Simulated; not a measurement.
**TiNH2+ (triplet): relaxing a cheap start**

Aim: relax a generated start of TiNH2+ (triplet) and see which bonds hold.

Computed with an electronic-structure code, Gaussian basis. Level: UKS PBE0/def2-TZVP.

## 1. The starting structure

4 atoms, charge 1, spin multiplicity 3.

Atoms are counted from 1 here; the program's logs count them from 0.

Bond lengths: Ti1–N2 1.919 Å, N2–H3 1.027 Å, N2–H4 1.027 Å. Angles: Ti1–N2–H3 123.2°, Ti1–N2–H4 123.2°, H3–N2–H4 113.6°.

Geometry (Å):

```xyz
4
charge 1, multiplicity 3
Ti   -0.4991    0.0003   -0.0002
N     1.4202   -0.0007    0.0005
H     1.9826    0.8584   -0.0019
H     1.9817   -0.8604    0.0034
```

The start was built by rule and, where that kept it together, relaxed with GFN2-xTB. Sticks and bond lists go by distance. 

## 2. The run

Input file in.yaml:

```yaml
crystal:
  periodic: [false, false, false]
  atoms:
    - {symbol: Ti, position_ang: [-0.499063, 0.000251, -0.000192]}
    - {symbol: N, position_ang: [1.420240, -0.000716, 0.000547]}
    - {symbol: H, position_ang: [1.982571, 0.858421, -0.001851]}
    - {symbol: H, position_ang: [1.981702, -0.860419, 0.003376]}
basis:
  gaussian: {orbitals: def2-TZVP}
total_charge: 1
magnetization: {spin_polarized: true, initial_magnetization: 2}
hamiltonian: {xc: pbe0}
relax: {f_tol: 0.004, max_steps: 80}
```

Command:

```
$ dft run in.yaml --threads 1 --pin off --events-out ev --progress --plain --max-ram 2176MiB
```

What it wrote, cut to the lines that bear on the results:

```text
Functional definition: PBE0
  name "PBE0"
  cite "Adamo & Barone, J. Chem. Phys. 110, 6158 (1999) doi:10.1063/1.478522"
  cite "Perdew, Burke & Ernzerhof, Phys. Rev. Lett. 77, 3865 (1996) doi:10.1103/PhysRevLett.77.3865"
  parent pbe
[...]
709 factors; their error is unknown
[...]
mean field -24623.24057366 eV, -904.8874008500 hartree, gradient 2.1e-8 eV, S^2 2.022807; 5 other end points of the search recorded, 0 dependent functions left out
[...]
reference -24623.24060791 eV, -904.8874021086 hartree; 16, 14 occupied and 72, 74 virtual orbitals, 709 factors
relax step   1: F+E_penalty+E_count = -24623.24057366 eV  Δ(F+E_penalty+E_count) = +0.000e0 eV  max|allowed force component| = 1.150e0 eV/Å  Δτ_max = 0.0000 Å  (358 SCF iters, accepted)
[...]
relax step   5: F+E_penalty+E_count = -24623.30157870 eV  Δ(F+E_penalty+E_count) = -3.139e-6 eV  max|allowed force component| = 1.480e-2 eV/Å  Δτ_max = 0.0003 Å  (54 SCF iters, accepted)
[...]
relax step   6: F+E_penalty+E_count = -24623.30158134 eV  Δ(F+E_penalty+E_count) = -2.637e-6 eV  max|allowed force component| = 2.852e-4 eV/Å  Δτ_max = 0.0002 Å  (51 SCF iters, accepted)
709 factors; their error is unknown
[...]
mean field -24623.30158134 eV, -904.8896428410 hartree, gradient 7.8e-6 eV, S^2 2.017644; 6 other end points of the search recorded, 0 dependent functions left out
[...]
reference -24623.30161550 eV, -904.8896440964 hartree; 16, 14 occupied and 72, 74 virtual orbitals, 709 factors
Total energy: -24623.30161550 eV, -904.8896440964 hartree
Atom 0 at    -0.477650     0.000240    -0.000184 Å, force     0.000285    -0.000000     0.000000 eV/Å
Atom 1 at     1.386975    -0.000699     0.000534 Å, force    -0.000157     0.000000    -0.000000 eV/Å
Atom 2 at     1.988477     0.818471    -0.001727 Å, force    -0.000064     0.000116    -0.000000 eV/Å
Atom 3 at     1.987648    -0.820475     0.003257 Å, force    -0.000064    -0.000116     0.000000 eV/Å
Dipole moment:    -0.766561     0.000386    -0.000295 e Å
```

Run time: 2.3 min. Hardware: 1 thread of AMD EPYC 7R43, shared host; peak memory 0.25 GiB.

Relaxation path:

| step | energy from step 1 (eV) | largest force component (eV/Å) |
| --- | --- | --- |
| 1 | 0.0000 | 1.1502 |
| 2 | -0.0518 | 0.5971 |
| 3 | -0.0607 | 0.0844 |
| 4 | -0.0610 | 0.0161 |
| 5 | -0.0610 | 0.0148 |
| 6 | -0.0610 | 0.0003 |

Distances of close pairs at the start and the end, largest changes first:

| bond | before (Å) | after (Å) | change (Å) |
| --- | --- | --- | --- |
| Ti1–N2 | 1.919 | 1.865 | -0.055 |
| N2–H3 | 1.027 | 1.016 | -0.011 |
| N2–H4 | 1.027 | 1.016 | -0.011 |

Mulliken charges at the end point, from the report:

| atom | value (e) |
| --- | --- |
| Ti1 | 1.23 |
| N2 | -0.79 |
| H3 | 0.28 |
| H4 | 0.28 |

At the end: Bond lengths: Ti1–N2 1.865 Å, N2–H3 1.016 Å, N2–H4 1.016 Å. Angles: Ti1–N2–H3 126.3°, Ti1–N2–H4 126.3°, H3–N2–H4 107.5°.

## 3. Summary of results

```
                  quantity           value
                     steps               6
             energy gained        0.061 eV
shift from the start (rms)         0.035 Å
              total energy  -24623.3016 eV
                      ⟨S²⟩           2.018
```

**Reading.** The bonds of the start are those of the end. Ti1–N2 went from 1.919 to 1.865 Å. No vibrations were run, so this is a stationary point, not a proven minimum, and this spin need not be the ground state's.
